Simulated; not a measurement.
# YbAl2 (Fd-3m): further runs on one cell

Aim: for YbAl2 (Fd-3m) in the cell below, make these runs: field gradients and densities at the nuclei; the cell as listed in the source.

Method: DFT PBE, scalar-relativistic, plane waves, PAW.

## Step 1: The starting structure

The structure is cubic, space group Fd-3m (No. 227). The conventional cell has a = 7.878 Å, b = 7.878 Å, c = 7.878 Å, α = 90.00°, β = 90.00°, γ = 90.00°. Around Yb (site symmetry -43m) lie 12 Al at 3.27 Å and 4 Yb at 3.41 Å. Al (site symmetry -3m) is surrounded by 6 Al at 2.79 Å.

As a file:

```xyz
6
Lattice="0.0000 3.9390 3.9390 3.9390 0.0000 3.9390 3.9390 3.9390 0.0000" Properties=species:S:1:pos:R:3 pbc="T T T"
Yb    1.9695    1.9695    1.9695
Yb    0.0000    0.0000    0.0000
Al    2.9542    4.9237    2.9542
Al    2.9542    2.9542    4.9237
Al    4.9237    2.9542    2.9542
Al    4.9237    4.9237    4.9237
```

An earlier run at PBE left this cell at 20.372 Å³/atom and 0.00 GPa (10×10×10 mesh).

## Step 2: Field gradients and densities at the nuclei

Input file input.yaml:

```yaml
crystal:
  lattice:
    - [0.0, 3.9389632272, 3.9389632272]
    - [3.9389632272, 0.0, 3.9389632272]
    - [3.9389632272, 3.9389632272, 0.0]
  atoms:
    - { symbol: Yb, position: [0.25, 0.25, 0.25] }
    - { symbol: Yb, position: [0.0, 0.0, 0.0] }
    - { symbol: Al, position: [0.625, 0.125, 0.625] }
    - { symbol: Al, position: [0.625, 0.625, 0.125] }
    - { symbol: Al, position: [0.125, 0.625, 0.625] }
    - { symbol: Al, position: [0.625, 0.625, 0.625] }
basis:
  ecutwfc: 420
  ecutrho_ratio: 4
kpoints:
  mp_grid: { grid: [10, 10, 10] }
hamiltonian:
  xc: pbe
scf:
  occupations: { method: gaussian, width: 0.05 }
output:
  forces: true
  stress: true
  eigenvalues: true
  efg:
    contact_densities: true
    quadrupole_moments_barn: { Yb: 2.8, Al: 0.1466 }
```

Command:

```bash
$ dft run input.yaml --threads 2 --pin off --max-ram 5120MiB --backend cpu --events-out ev --progress --plain --runs-dir out
```

The program printed:

```text
Warning: RAYON_NUM_THREADS=2 ignored (pool sized by the plan → 2); use --threads N
Yb: output.efg is read without spin–orbit coupling, which moves field gradients at and beside such atoms by some per cent and up to a factor of two; PAW files take it under magnetization.noncollinear and magnetization.spin_orbit
Engine: dft, x86_64-unknown-linux-gnu
Pseudopotentials: kind: paw
Pseudopotential: Yb, paw, valence charge 24, recommended cutoff 420 eV (normal), Yb.paw
Pseudopotential: Al, paw, valence charge 3, recommended cutoff 420 eV (normal), Al.paw
Functional definition: PBE
  parameter kappa = 0.804
  parameter beta = 0.06672455060314922
  exchange = pbe_x(kappa = kappa, mu = beta*pi^2/3)
  correlation = pbe_c(beta = beta)
Crystal: 6 atoms, lattice volume = 122.229 Å³
Basis set: ecut = 420 eV, 2421 PW (Γ), exchange–correlation on 80×80×80 points (8 copies of the dense FFT grid, shifted against one another)
Bands: 36, of which v1, the nominal top of the filled ones, is band 30 counted from 1 (29 counted from 0)
Symmetry: 48 space group operations
Space group: Fd-3m (ITA 227), of the structure as read, at distance tolerance 5.0e-5 Å
k-points: 47 of 1000
Non-local potential: Yb, projectors of the file, l = 0: 3, l = 1: 2, l = 2: 2, l = 3: 3
Non-local potential: Al, projectors of the file, l = 0: 2, l = 1: 2, l = 2: 1
PAW form: soft (Blöchl's): semilocal exchange-correlation on the pseudo side does not see the compensation charge
PAW one-centre angular grid: Yb, 590 points (default); XC on 64 Gauss nodes
PAW one-centre angular grid: Al, 110 points (default); XC on 64 Gauss nodes
Initial density: superposition of atomic densities (neutral atoms: chi_scale 0, normalization atom), corrected by the library's trained network
Initial wavefunctions: pseudopotential atomic-orbital guess
Functional: x = pbe(κ = 0.804, μ = 0.2195149727645171), c = pbe(β = 0.06672455060314922)
SCF iter   1: F=—  HF=-29742.569831 eV  |F-HF|=—  |Δ(HF+E_count)|=         —  Δρ=1.01e-2  dr2=1.04e-1  ethr=1.77e-3  ⟨swp⟩=8.0  Hψ=8215  notcnv=0
preconditioner: auto → Kerker (q_TF=auto, 2.423 Å⁻¹)  [metal: Δε(μ)=0.013 eV  Ē_g=8.161 eV  σ=0.050 eV  W_gap=0.15  n_scr=26 (ndim 8)  ℏωp=25.1 eV  f_vac=0.000  D(μ)=4.65/eV (n_scr^D=26)]
SCF iter   2: F=—  HF=-29742.562528 eV  |F-HF|=—  |Δ(HF+E_count)|=   7.30e-3  Δρ=2.94e-3  dr2=9.17e-3  ethr=1.74e-4  ⟨swp⟩=2.0  Hψ=2228  notcnv=0  defer=19
SCF iter   3: F=—  HF=-29742.561161 eV  |F-HF|=—  |Δ(HF+E_count)|=   1.37e-3  Δρ=1.04e-3  dr2=1.41e-3  ethr=1.53e-5  ⟨swp⟩=2.1  Hψ=2199  notcnv=0  defer=19
SCF iter   4: F=—  HF=-29742.560883 eV  |F-HF|=—  |Δ(HF+E_count)|=   2.78e-4  Δρ=2.39e-4  dr2=7.97e-5  ethr=2.35e-6  ⟨swp⟩=2.1  Hψ=2475  notcnv=0  defer=19
SCF iter   5: F=—  HF=-29742.560912 eV  |F-HF|=—  |Δ(HF+E_count)|=   2.91e-5  Δρ=4.76e-5  dr2=4.35e-6  ethr=1.33e-7  ⟨swp⟩=2.0  Hψ=3050  notcnv=0  defer=19
SCF iter   6: F=—  HF=-29742.560910 eV  |F-HF|=—  |Δ(HF+E_count)|=   2.02e-6  Δρ=3.41e-5  dr2=1.35e-6  ethr=7.26e-9  ⟨swp⟩=3.3  Hψ=3711  notcnv=0  defer=19
SCF iter   7: F=—  HF=-29742.560908 eV  |F-HF|=—  |Δ(HF+E_count)|=   2.05e-6  Δρ=3.90e-6  dr2=1.88e-8  ethr=1.67e-10  ⟨swp⟩=8.5  Hψ=10842  notcnv=0
SCF iter   8: F=-29742.560908 eV  HF=-29742.560908 eV  |F-HF|=7.00e-9  |Δ(HF+E_count)|=   1.03e-7  Δρ=4.77e-7  dr2=2.68e-10  ethr=3.14e-11  ⟨swp⟩=6.6  Hψ=8124  notcnv=0
SCF 1 converged in 8 iterations: F = -29742.560908 eV  dr2 = 2.68e-10
SCF converged after 8 iterations
Free energy (F): -29742.560908 eV
Harris-Foulkes:  -29742.560908 eV  (|F-HF|=7.00e-9)
Internal energy: -29742.554303 eV  (E = F + TS)
E sigma→0 (E₀):  -29742.557606 eV
Entropy (-TS):   -0.006605 eV (-1.101 meV/atom)
Fermi energy:    10.399105 eV
--- Per-component energies (eV) ---
  E_band       = 68.189840
  E_kinetic    = 809.858163
  E_local      = -14149.408541  (includes V_loc(G=0)·N_el)
  E_nonlocal   = 1123.032849
  E_hartree    = 6289.221471
  E_xc         = -490.157774
  E_vxc        = -528.642276  (∫ρ·V_xc dr)
  E_paw        = -16567.384290  (= ΣΔE_a)
  E_vpaw       = 234.906658  (= ΣTr[D̂ρ^β])
  E_aug_tail   = -0.000003  (compensation charges beyond the density's cutoff)
  E_ewald      = -6757.716178
  E_smearing   = -0.006605  (= −TS)
  E_closure    = 0.000000  (closes the sum)
  Σ components = -29742.560908   (vs F -29742.560908, Δ=0.00e0)
--- Forces (eV/Å), atoms counted from 1 ---
  atom   1  Yb    -0.00000000     0.00000000     0.00000000
  atom   2  Yb     0.00000000     0.00000000     0.00000000
  atom   3  Al     0.00000000    -0.00000000     0.00000000
  atom   4  Al     0.00000000     0.00000000     0.00000000
  atom   5  Al    -0.00000000    -0.00000000     0.00000000
  atom   6  Al    -0.00000000     0.00000000    -0.00000000
  max |Σ_I F_I| component: 2.89e-19 eV/Å
--- Stress (GPa, compression-positive) ---
       -0.002741       0.000000      -0.000000
        0.000000      -0.002741      -0.000000
        0.000000       0.000000      -0.002741
  P = ⅓ Tr σ = -0.0027 GPa (-0.027 kbar)
--- PAW observables at the nuclei: V_zz in 10²¹ V/m², potentials from the cell's mean, atoms counted from 1 ---
  atom   1  Yb V_zz =    -0.000000   η = 0.0000   by run symmetry: forbidden   C_q = -0.0000 MHz
            electrostatic potential = -13559.068983 V   contact ρ = 6428994.186707 e/Å³
  atom   2  Yb V_zz =    -0.000000   η = 0.0000   by run symmetry: forbidden   C_q = -0.0000 MHz
            electrostatic potential = -13559.068983 V   contact ρ = 6428994.186707 e/Å³
  atom   3  Al V_zz =    +0.717571   η = 0.0000   by run symmetry: allowed   C_q = +2.5436 MHz
            electrostatic potential = -1232.450366 V   contact ρ = 10086.044456 e/Å³
  atom   4  Al V_zz =    +0.717571   η = 0.0000   by run symmetry: allowed   C_q = +2.5436 MHz
            electrostatic potential = -1232.450366 V   contact ρ = 10086.044456 e/Å³
  atom   5  Al V_zz =    +0.717571   η = 0.0000   by run symmetry: allowed   C_q = +2.5436 MHz
            electrostatic potential = -1232.450366 V   contact ρ = 10086.044456 e/Å³
  atom   6  Al V_zz =    +0.717571   η = 0.0000   by run symmetry: allowed   C_q = +2.5436 MHz
            electrostatic potential = -1232.450366 V   contact ρ = 10086.044456 e/Å³
--- Band table (eV; the first three rows and the last of 47) ---
  k-point 0: bands = ["-40.9082", "-40.8742", "-13.3353", "-13.3353", "-13.3353", "-13.1338", "-13.1338", "-13.1338", "1.2168", "6.7293", "7.8615", "7.8615", "7.8615", "8.2171", "8.2171", "8.2171", "8.8544", "8.8544", "9.8720", "9.9997", "9.9997", "9.9997", "10.0822", "10.0822", "10.0822", "10.0846", "10.0846", "10.0846", "10.1016", "10.1016", "10.1016", "10.1321", "10.7935", "13.4118", "13.4118", "13.4118"]
  k-point 1: bands = ["-40.9076", "-40.8748", "-13.3379", "-13.3379", "-13.3356", "-13.1344", "-13.1311", "-13.1311", "1.2933", "6.3230", "7.6219", "7.6219", "7.6344", "8.3651", "8.3651", "8.6804", "9.0488", "9.0488", "9.9277", "10.0004", "10.0004", "10.0004", "10.0657", "10.0760", "10.0760", "10.0970", "10.0970", "10.0996", "10.1012", "10.1062", "10.1062", "10.1422", "11.1171", "13.0438", "13.4323", "13.4323"]
  k-point 2: bands = ["-40.9059", "-40.8766", "-13.3445", "-13.3445", "-13.3367", "-13.1359", "-13.1246", "-13.1246", "1.5169", "5.5576", "7.2974", "7.2974", "7.3206", "8.5256", "8.5256", "9.4517", "9.4802", "9.4802", "9.9794", "10.0021", "10.0031", "10.0031", "10.0505", "10.0703", "10.0703", "10.1001", "10.1004", "10.1145", "10.1145", "10.1417", "10.1417", "10.2158", "11.9023", "12.3113", "13.5175", "13.5175"]
  k-point 46: bands = ["-40.8912", "-40.8912", "-13.3873", "-13.3873", "-13.2383", "-13.2383", "-13.0849", "-13.0849", "3.3616", "3.3616", "5.7725", "5.7725", "8.5461", "8.5461", "9.4393", "9.4393", "9.9628", "9.9628", "9.9736", "9.9736", "10.0360", "10.0360", "10.0451", "10.0451", "10.0693", "10.0693", "10.1214", "10.1214", "10.2135", "10.2135", "11.4826", "11.4826", "12.4857", "12.4857", "13.5160", "13.5160"]
```

Wall time 2.8 s (2 threads of AMD EPYC 9R45 (Zen 5), shared host); peak memory 0.6 GiB.

Result: volume 20.372 Å³/atom, pressure 0.00 GPa, no gap.

```csv
site,Vzz (10²¹ V/m²),η,isotope,CQ (MHz)
Yb1,0.000,0.00,173Yb,0.00
Yb2,0.000,0.00,173Yb,0.00
Al3,0.718,0.00,27Al,2.54
Al4,0.718,0.00,27Al,2.54
Al5,0.718,0.00,27Al,2.54
Al6,0.718,0.00,27Al,2.54
```

## Step 3: The cell as listed in the source

input.yaml, as its differences from that of step 2:

```diff
@@ -2,5 +2,5 @@
   lattice:
-    - [0.0, 3.9389632272, 3.9389632272]
-    - [3.9389632272, 0.0, 3.9389632272]
-    - [3.9389632272, 3.9389632272, 0.0]
+    - [0.0, 3.986526, 3.986526]
+    - [3.986526, 0.0, 3.986526]
+    - [3.986526, 3.986526, 0.0]
   atoms:
@@ -25,2 +25,4 @@
   eigenvalues: true
+  populations: true
+  hubbard: { sites: [{ species: Yb, l: f }] }
   efg:
```

Command:

```bash
$ dft run input.yaml --threads 2 --pin off --max-ram 5120MiB --backend cpu --events-out ev --progress --plain --runs-dir out
```

The program printed:

```text
Warning: RAYON_NUM_THREADS=2 ignored (pool sized by the plan → 2); use --threads N
Yb: projections on atomic orbitals take those of the free atom [Kr 4d10] 4f14 5s2 5p6 5d0 6s2, of charge +0.00 (hamiltonian.pseudopotentials.projection_atoms); the dataset's partial waves leave at most 1.5e-4 of an orbital's norm unspanned inside its sphere
Yb: output.efg is read without spin–orbit coupling, which moves field gradients at and beside such atoms by some per cent and up to a factor of two; PAW files take it under magnetization.noncollinear and magnetization.spin_orbit
[... 9 set-up lines as earlier in the session ...]
Crystal: 6 atoms, lattice volume = 126.711 Å³
Basis set: ecut = 420 eV, 2445 PW (Γ), exchange–correlation on 80×80×80 points (8 copies of the dense FFT grid, shifted against one another)
Bands: 36, of which v1, the nominal top of the filled ones, is band 30 counted from 1 (29 counted from 0)
[... 2 set-up lines as earlier in the session ...]
k-points: 47 of 1000
[... 8 set-up lines as earlier in the session ...]
SCF iter   1: F=—  HF=-29742.539956 eV  |F-HF|=—  |Δ(HF+E_count)|=         —  Δρ=1.04e-2  dr2=1.19e-1  ethr=1.77e-3  ⟨swp⟩=7.8  Hψ=8194  notcnv=0
preconditioner: auto → Kerker (q_TF=auto, 2.409 Å⁻¹)  [metal: Δε(μ)=0.017 eV  Ē_g=8.116 eV  σ=0.050 eV  W_gap=0.18  n_scr=26 (ndim 8)  ℏωp=24.7 eV  f_vac=0.000  D(μ)=4.59/eV (n_scr^D=26)]
SCF iter   2: F=—  HF=-29742.531665 eV  |F-HF|=—  |Δ(HF+E_count)|=   8.29e-3  Δρ=3.06e-3  dr2=1.07e-2  ethr=1.98e-4  ⟨swp⟩=2.0  Hψ=2252  notcnv=0  defer=25
SCF iter   3: F=—  HF=-29742.530164 eV  |F-HF|=—  |Δ(HF+E_count)|=   1.50e-3  Δρ=1.04e-3  dr2=1.54e-3  ethr=1.78e-5  ⟨swp⟩=2.0  Hψ=2024  notcnv=0  defer=25
SCF iter   4: F=—  HF=-29742.529855 eV  |F-HF|=—  |Δ(HF+E_count)|=   3.09e-4  Δρ=2.37e-4  dr2=7.20e-5  ethr=2.57e-6  ⟨swp⟩=2.2  Hψ=2517  notcnv=0  defer=25
SCF iter   5: F=—  HF=-29742.529924 eV  |F-HF|=—  |Δ(HF+E_count)|=   6.84e-5  Δρ=5.04e-5  dr2=4.13e-6  ethr=1.20e-7  ⟨swp⟩=2.0  Hψ=3053  notcnv=0  defer=25
SCF iter   6: F=—  HF=-29742.529922 eV  |F-HF|=—  |Δ(HF+E_count)|=   2.11e-6  Δρ=3.66e-5  dr2=1.62e-6  ethr=6.88e-9  ⟨swp⟩=3.1  Hψ=3624  notcnv=0  defer=25
SCF iter   7: F=—  HF=-29742.529920 eV  |F-HF|=—  |Δ(HF+E_count)|=   2.04e-6  Δρ=2.08e-6  dr2=3.34e-9  ethr=1.67e-10  ⟨swp⟩=8.4  Hψ=10724  notcnv=0
SCF iter   8: F=-29742.529920 eV  HF=-29742.529920 eV  |F-HF|=4.67e-9  |Δ(HF+E_count)|=   5.48e-8  Δρ=5.36e-7  dr2=4.41e-10  ethr=5.57e-12  ⟨swp⟩=6.0  Hψ=7563  notcnv=0
SCF 1 converged in 8 iterations: F = -29742.529920 eV  dr2 = 4.41e-10
SCF converged after 8 iterations
Free energy (F): -29742.529920 eV
Harris-Foulkes:  -29742.529920 eV  (|F-HF|=4.67e-9)
Internal energy: -29742.523338 eV  (E = F + TS)
E sigma→0 (E₀):  -29742.526629 eV
Entropy (-TS):   -0.006582 eV (-1.097 meV/atom)
Fermi energy:    9.963754 eV
--- Per-component energies (eV) ---
  E_band       = 42.840019
  E_kinetic    = 805.371371
  E_local      = -14283.999933  (includes V_loc(G=0)·N_el)
  E_nonlocal   = 1125.364509
  E_hartree    = 6344.501780
  E_xc         = -488.237647
  E_vxc        = -526.106950  (∫ρ·V_xc dr)
  E_paw        = -16568.432753  (= ΣΔE_a)
  E_vpaw       = 233.205051  (= ΣTr[D̂ρ^β])
  E_aug_tail   = -0.000003  (compensation charges beyond the density's cutoff)
  E_ewald      = -6677.090662
  E_smearing   = -0.006582  (= −TS)
  E_closure    = 0.000000  (closes the sum)
  Σ components = -29742.529920   (vs F -29742.529920, Δ=0.00e0)
--- Forces (eV/Å), atoms counted from 1 ---
  atom   1  Yb    -0.00000000     0.00000000     0.00000000
  atom   2  Yb    -0.00000000     0.00000000     0.00000000
  atom   3  Al     0.00000000    -0.00000000     0.00000000
  atom   4  Al     0.00000000    -0.00000000     0.00000000
  atom   5  Al     0.00000000    -0.00000000    -0.00000000
  atom   6  Al     0.00000000    -0.00000000     0.00000000
  max |Σ_I F_I| component: 4.63e-18 eV/Å
--- Stress (GPa, compression-positive) ---
       -2.145384      -0.000000       0.000000
        0.000000      -2.145384       0.000000
        0.000000       0.000000      -2.145384
  P = ⅓ Tr σ = -2.1454 GPa (-21.454 kbar)
--- PAW observables at the nuclei: V_zz in 10²¹ V/m², potentials from the cell's mean, atoms counted from 1 ---
  atom   1  Yb V_zz =    -0.000000   η = 0.0000   by run symmetry: forbidden   C_q = -0.0000 MHz
            electrostatic potential = -13558.590083 V   contact ρ = 6428985.642975 e/Å³
  atom   2  Yb V_zz =    -0.000000   η = 0.0000   by run symmetry: forbidden   C_q = -0.0000 MHz
            electrostatic potential = -13558.590083 V   contact ρ = 6428985.642975 e/Å³
  atom   3  Al V_zz =    +0.692746   η = 0.0000   by run symmetry: allowed   C_q = +2.4556 MHz
            electrostatic potential = -1231.810129 V   contact ρ = 10086.214241 e/Å³
  atom   4  Al V_zz =    +0.692746   η = 0.0000   by run symmetry: allowed   C_q = +2.4556 MHz
            electrostatic potential = -1231.810129 V   contact ρ = 10086.214241 e/Å³
  atom   5  Al V_zz =    +0.692746   η = 0.0000   by run symmetry: allowed   C_q = +2.4556 MHz
            electrostatic potential = -1231.810129 V   contact ρ = 10086.214241 e/Å³
  atom   6  Al V_zz =    +0.692746   η = 0.0000   by run symmetry: allowed   C_q = +2.4556 MHz
            electrostatic potential = -1231.810129 V   contact ρ = 10086.214241 e/Å³
--- Band table (eV; the first three rows and the last of 47) ---
  k-point 0: bands = ["-41.3726", "-41.3436", "-13.7906", "-13.7906", "-13.7906", "-13.6099", "-13.6099", "-13.6099", "0.9507", "6.3854", "7.4252", "7.4252", "7.4252", "7.8319", "7.8319", "7.8319", "8.4934", "8.4934", "9.4479", "9.5782", "9.5782", "9.5782", "9.6533", "9.6533", "9.6533", "9.6574", "9.6574", "9.6574", "9.6730", "9.6730", "9.6730", "9.7011", "10.3082", "12.8713", "12.8713", "12.8713"]
  k-point 1: bands = ["-41.3721", "-41.3441", "-13.7929", "-13.7929", "-13.7908", "-13.6105", "-13.6076", "-13.6076", "1.0244", "5.9675", "7.2053", "7.2053", "7.2438", "7.9766", "7.9766", "8.2638", "8.6678", "8.6678", "9.5056", "9.5788", "9.5789", "9.5789", "9.6390", "9.6487", "9.6487", "9.6677", "9.6677", "9.6707", "9.6726", "9.6773", "9.6773", "9.7098", "10.6260", "12.5128", "12.8955", "12.8955"]
  k-point 2: bands = ["-41.3706", "-41.3456", "-13.7987", "-13.7987", "-13.7914", "-13.6120", "-13.6019", "-13.6019", "1.2404", "5.2028", "6.8952", "6.8952", "6.9498", "8.1399", "8.1399", "9.0246", "9.0742", "9.0742", "9.5573", "9.5804", "9.5816", "9.5816", "9.6252", "9.6437", "9.6437", "9.6716", "9.6718", "9.6851", "9.6851", "9.7089", "9.7089", "9.7758", "11.4092", "11.7980", "12.9905", "12.9905"]
  k-point 46: bands = ["-41.3581", "-41.3581", "-13.8361", "-13.8361", "-13.7033", "-13.7033", "-13.5671", "-13.5671", "3.0392", "3.0392", "5.3958", "5.3958", "8.1460", "8.1460", "9.0346", "9.0346", "9.5449", "9.5449", "9.5536", "9.5536", "9.6120", "9.6120", "9.6204", "9.6204", "9.6433", "9.6433", "9.6909", "9.6909", "9.7779", "9.7779", "11.0555", "11.0555", "12.0469", "12.0469", "13.0099", "13.0099"]
--- Löwdin populations: 6 sites ---
  site symbol       q [e]
     0     Yb     24.0893
     1     Yb     24.0893
     2     Al      2.9191
     3     Al      2.9191
     4     Al      2.9191
     5     Al      2.9191
  spilling = 0.002418 (of n_electrons = 60.000000)
--- Occupation matrices: 2 shells (Löwdin-built; ε = 2.00e-2, provisional) ---
  Yb0 f_4F: site group Td (-43m)
  Yb0 f_4F -      Tr n = 6.8699  λ = 0.980 0.980 0.980 0.981 0.981 0.981 0.988  [7× z3 0.14 (T1 0.43) T1(0.43)]
  Yb1 f_4F: site group Td (-43m)
  Yb1 f_4F -      Tr n = 6.8699  λ = 0.980 0.980 0.980 0.981 0.981 0.981 0.988  [7× z3 0.14 (T1 0.43) T1(0.43)]
  Tr n, λ and their labels are of the run-group-symmetrised matrices; stabiliser: 96 of 96 elements of G0×{1,Θ} (closed), max defect 5.3e-15 at τ = 4.2e-3
```

Run time: 3.2 s. Hardware: 2 threads of AMD EPYC 9R45 (Zen 5), shared host; peak memory 0.65 GiB.

In short: volume 21.118 Å³/atom, pressure -2.15 GPa, no gap.

```csv
site,Vzz (10²¹ V/m²),η,isotope,CQ (MHz)
Yb1,0.000,0.00,173Yb,0.00
Yb2,0.000,0.00,173Yb,0.00
Al3,0.693,0.00,27Al,2.46
Al4,0.693,0.00,27Al,2.46
Al5,0.693,0.00,27Al,2.46
Al6,0.693,0.00,27Al,2.46
```

## Step 4: Summary of results

```
                            quantity                    value
              largest field gradient  0.72 × 10²¹ V/m² at Al3
largest field gradient (listed cell)  0.69 × 10²¹ V/m² at Al3
         pressure at the listed cell                 -2.1 GPa
```

**Reading.** At the listed cell this level shows -2.1 GPa: it wants a smaller volume, 20.37 against 21.12 Å³/atom. Spin polarisation wasn't allowed in this run. No U acts on the 4f shell, so its levels can lie too near the Fermi level. Spin–orbit coupling is left out, though the cell holds Yb; it splits the 4f levels.
